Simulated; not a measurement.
# CHGeO (quartet): inputs that go wrong at a displaced geometry (v1)

4 inputs are run for CHGeO (quartet) as typed; the log has to tell whether the result can be used and what must change.

Computed with an electronic-structure code, Gaussian basis. Level: the settings change from run to run.

22 further runs of the same task are left out: 11 that didn't finish, 11 set aside as unsound or not needed.

### 1 What is computed

The geometry is a PBE0/def2-TZVP stationary point (not a proven minimum) with its atoms shifted at random (size 0.040 Å). No spin-orbit coupling is included. The filled d shell of Ge may be among the frozen orbitals whatever the setting's name suggests; the logs give the count.

4 atoms, charge 0, spin multiplicity 4.

Atoms are counted from 1 here; the program's logs count them from 0.

Bond lengths: C1–Ge2 1.962 Å, Ge2–O3 1.787 Å, O3–H4 0.912 Å. Angles: C1–Ge2–O3 102.2°, Ge2–O3–H4 117.7°.

Geometry (Å):

```xyz
4
CHGeO
C    -0.00627   -1.02816    1.50973
Ge   -0.00710    0.32360    0.08705
O     0.04086   -0.68098   -1.39046
H    -0.06192   -0.25979   -2.19252
```

### 2 Try 1

Input file in.yaml:

```yaml
crystal:
  periodic: [false, false, false]
  atoms:
    - {symbol: C, position_ang: [-0.006271, -1.028156, 1.509730]}
    - {symbol: Ge, position_ang: [-0.007104, 0.323596, 0.087053]}
    - {symbol: O, position_ang: [0.040860, -0.680982, -1.390460]}
    - {symbol: H, position_ang: [-0.061917, -0.259787, -2.192521]}
basis:
  gaussian: {orbitals: cc-pVDZ}
magnetization: {spin_polarized: true, initial_magnetization: 4}
hamiltonian: {xc: {name: B3LYP}}
correlation: {method: ccsd, electrons: valence}
```

On the command line:

```bash
> dft run in.yaml --threads 1 --pin off --events-out ev --progress --plain --max-ram 2393MiB
```

Standard output:

```text
Error: a molecule whose nuclei and cores have a total charge of 47 cannot have a net charge of 0 together with 4 unpaired electrons
```

Wall time 0.03 s (1 thread of Arm Neoverse N1, shared host).

Diagnosis: The run was refused. The number of unpaired electrons doesn't fit the electron count. Cure: make charge and initial_magnetization agree.

### 3 Try 2

Input file in.yaml:

```yaml
crystal:
  periodic: [false, false, false]
  atoms:
    - {symbol: C, position_ang: [-0.006271, -1.028156, 1.509730]}
    - {symbol: Ge, position_ang: [-0.007104, 0.323596, 0.087053]}
    - {symbol: O, position_ang: [0.040860, -0.680982, -1.390460]}
    - {symbol: H, position_ang: [-0.061917, -0.259787, -2.192521]}
basis:
  gaussian: {orbitals: cc-pVDZ}
magnetization: {spin_polarized: false, initial_magnetization: 3}
correlation: {method: CCSDT(Q), electrons: outside_noble_gas}
scf: {lower_state_search: off}
```

Same command.

Standard output:

```text
Error: YAML parse error: error: line 11 column 23: unknown variant `CCSDT(Q)`, expected one of mp2, rpa, ccsd, ccsd_t, bccd, bccd_t, ccsdt, ccsdt_q, ccsdt_q_b, ccsdtq, fci, sc_nevpt2, fic_nevpt4_sd, fic_mrcisd_q, fic_mrcisd_q_relaxed
  --> <input>:11:23
   |
 9 |   gaussian: {orbitals: cc-pVDZ}
10 | magnetization: {spin_polarized: false, initial_magnetization: 3}
11 | correlation: {method: CCSDT(Q), electrons: outside_noble_gas}
   |                       ^ unknown variant `CCSDT(Q)`, expected one of mp2, rpa, ccsd, ccsd_t, bccd, bccd_t, ccsdt, ccsdt_q, ccsdt_q_b, ccsdtq, fci, sc_nevpt2, fic_nevpt4_sd, fic_mrcisd_q, fic_mrcisd_q_relaxed
12 | scf: {lower_state_search: off}
   |
```

Wall time 0.03 s (1 thread of Arm Neoverse N1, shared host).

What is wrong: The run was refused. The method's name isn't one that the program knows. Cure: name one from the list in the message.

### 4 Try 3

Input file in.yaml:

```yaml
crystal:
  periodic: [false, false, false]
  atoms:
    - {symbol: C, position_ang: [-0.003319, -0.544100, 0.798949]}
    - {symbol: Ge, position_ang: [-0.003759, 0.171247, 0.046068]}
    - {symbol: O, position_ang: [0.021623, -0.360376, -0.735831]}
    - {symbol: H, position_ang: [-0.032766, -0.137479, -1.160282]}
basis:
  gaussian: {orbitals: STO-3G}
magnetization: {spin_polarized: true, initial_magnetization: 3}
correlation: {method: ccsd, electrons: outside_noble_gas}
scf: {lower_state_search: off}
```

Launched as before.

Standard output:

```text
Functional definition: HF
  name "HF"
  cite "Fock, Z. Phys. 61, 126 (1930) doi:10.1007/BF01340294"
  parent pbe
  exchange = exact_x
  correlation = 0
these checks for a lower state are left out or cut short: stability, starts, cluster_reference, orbital_swaps, neighbouring_geometries, increment
347 factors; integrals over basis functions are off by at most 2.6e-5 eV
mean field evaluation 1: about -58749.1474 eV, gradient 4.4e1 eV
mean field evaluation 2: about -58749.2990 eV, gradient 4.4e1 eV
mean field evaluation 4: about -58758.0963 eV, gradient 3.0e0 eV
mean field evaluation 8: about -58758.3333 eV, gradient 4.3e-1 eV
mean field evaluation 16: about -58759.0039 eV, gradient 3.2e-2 eV
mean field -58759.00396594 eV, -2159.3535674648 hartree, gradient 1.4e-6 eV, S^2 3.778250; 0 other end points of the search recorded, 0 dependent functions left out
16 core orbitals not correlated, not the lowest: weight in the atoms' cores, before any rotation towards them, 0.682 or more for the frozen orbitals, at most 0.294 for the correlated occupied ones
reference -58759.00396594 eV, -2159.3535674648 hartree; 9, 6 occupied and 4, 7 virtual orbitals, 347 factors
second order -1.27336126 eV of doubles, -0.00000000 eV of singles
cycle   1  -1.50664775 eV  change   -2.3e-1 eV  update   4.4e-2
cycle   2  -1.63321298 eV  change   -1.3e-1 eV  update   2.1e-2
cycle   3  -1.65232385 eV  change   -1.9e-2 eV  update   9.2e-3
cycle   4  -1.66064696 eV  change   -8.3e-3 eV  update   4.6e-3
cycle   5  -1.66428600 eV  change   -3.6e-3 eV  update   1.8e-3
cycle   6  -1.66413006 eV  change    1.6e-4 eV  update   6.9e-4
cycle   7  -1.66448834 eV  change   -3.6e-4 eV  update   4.2e-4
cycle   8  -1.66438714 eV  change    1.0e-4 eV  update   2.6e-4
cycle   9  -1.66439090 eV  change   -3.8e-6 eV  update   1.2e-4
cycle  10  -1.66438957 eV  change    1.3e-6 eV  update   6.6e-5
cycle  11  -1.66440577 eV  change   -1.6e-5 eV  update   3.0e-5
cycle  12  -1.66439789 eV  change    7.9e-6 eV  update   9.6e-6
Total energy: -58760.66836383 eV, -2159.4147329591 hartree
Checks for a lower state left out: stability, starts, cluster_reference, orbital_swaps, neighbouring_geometries, increment
```

It took 0.66 s on 1 thread of Arm Neoverse N1, shared host.

Diagnosis: The run converged, which proves nothing about the input. The coordinates are scaled by the bohr-ångström factor. The shortest distance is 0.48 Å, against 0.91 Å in the geometry of step 1. Its energy belongs to another geometry. To mend it, restore the coordinates in ångström.

### 5 Try 4

Input file in.yaml:

```yaml
crystal:
  periodic: [false, false, false]
  atoms:
    - {symbol: C, position_ang: [-0.006271, -1.028156, 1.509730]}
    - {symbol: Ge, position_ang: [-0.007104, 0.323596, 0.087053]}
    - {symbol: O, position_ang: [0.040860, -0.680982, -1.390460]}
    - {symbol: H, position_ang: [-0.061917, -0.259787, -2.192521]}
basis:
  gaussian: {orbitals: STO-3G}
magnetization: {spin_polarized: false, initial_magnetization: 3}
correlation: {active_space: {ras: {orbitals: [22, 3, 4], electrons: 44, max_holes: 2, max_particles: 2}, fixed_orbitals: true}}
output: {forces: true}
```

The command is unchanged.

Standard output:

```text
Functional definition: HF
  name "HF"
  cite "Fock, Z. Phys. 61, 126 (1930) doi:10.1007/BF01340294"
  parent pbe
  exchange = exact_x
  correlation = 0
326 factors; integrals over basis functions are off by at most 3.9e-5 eV
mean field evaluation 1: about -58866.1768 eV, gradient 1.9e1 eV
mean field evaluation 2: about -58866.2305 eV, gradient 1.9e1 eV
mean field evaluation 4: about -58868.4029 eV, gradient 3.1e0 eV
mean field evaluation 8: about -58869.1077 eV, gradient 4.4e-1 eV
mean field evaluation 16: about -58869.1118 eV, gradient 2.4e-6 eV
mean field -58869.11177799 eV, -2163.3999549241 hartree, gradient 2.4e-6 eV, S^2 3.750000; 0 other end points of the search recorded, 0 dependent functions left out
reference -58869.11177799 eV, -2163.3999549241 hartree; 25, 22 occupied and 4, 7 virtual orbitals, 326 factors
Error: 44 electrons in 29 orbitals form no window around the highest filled level of the reference
```

Run time: 0.33 s. Hardware: 1 thread of Arm Neoverse N1, shared host.

What is wrong: The run stopped with an error. The electron count of the restricted space is wrong. Fix: count the correlated electrons again.

### 6 Summary

```csv
try,level,ended,cause,time
1,CCSD/cc-pVDZ,refused,the number of unpaired electrons doesn't fit the electron count,0.03 s
2,'CCSDT(Q)'/cc-pVDZ,refused,the method's name isn't one that the program knows,0.03 s
3,CCSD on UHF/STO-3G,converged,the coordinates are scaled by the bohr-ångström factor,0.66 s
4,CISD/STO-3G,stopped by an error,the electron count of the restricted space is wrong,0.33 s
```

2 refused, 1 converged, 1 stopped by an error. The input that converges on a wrong geometry or spin is the dangerous one: no error points at it, so geometry and ⟨S²⟩ have to be checked.
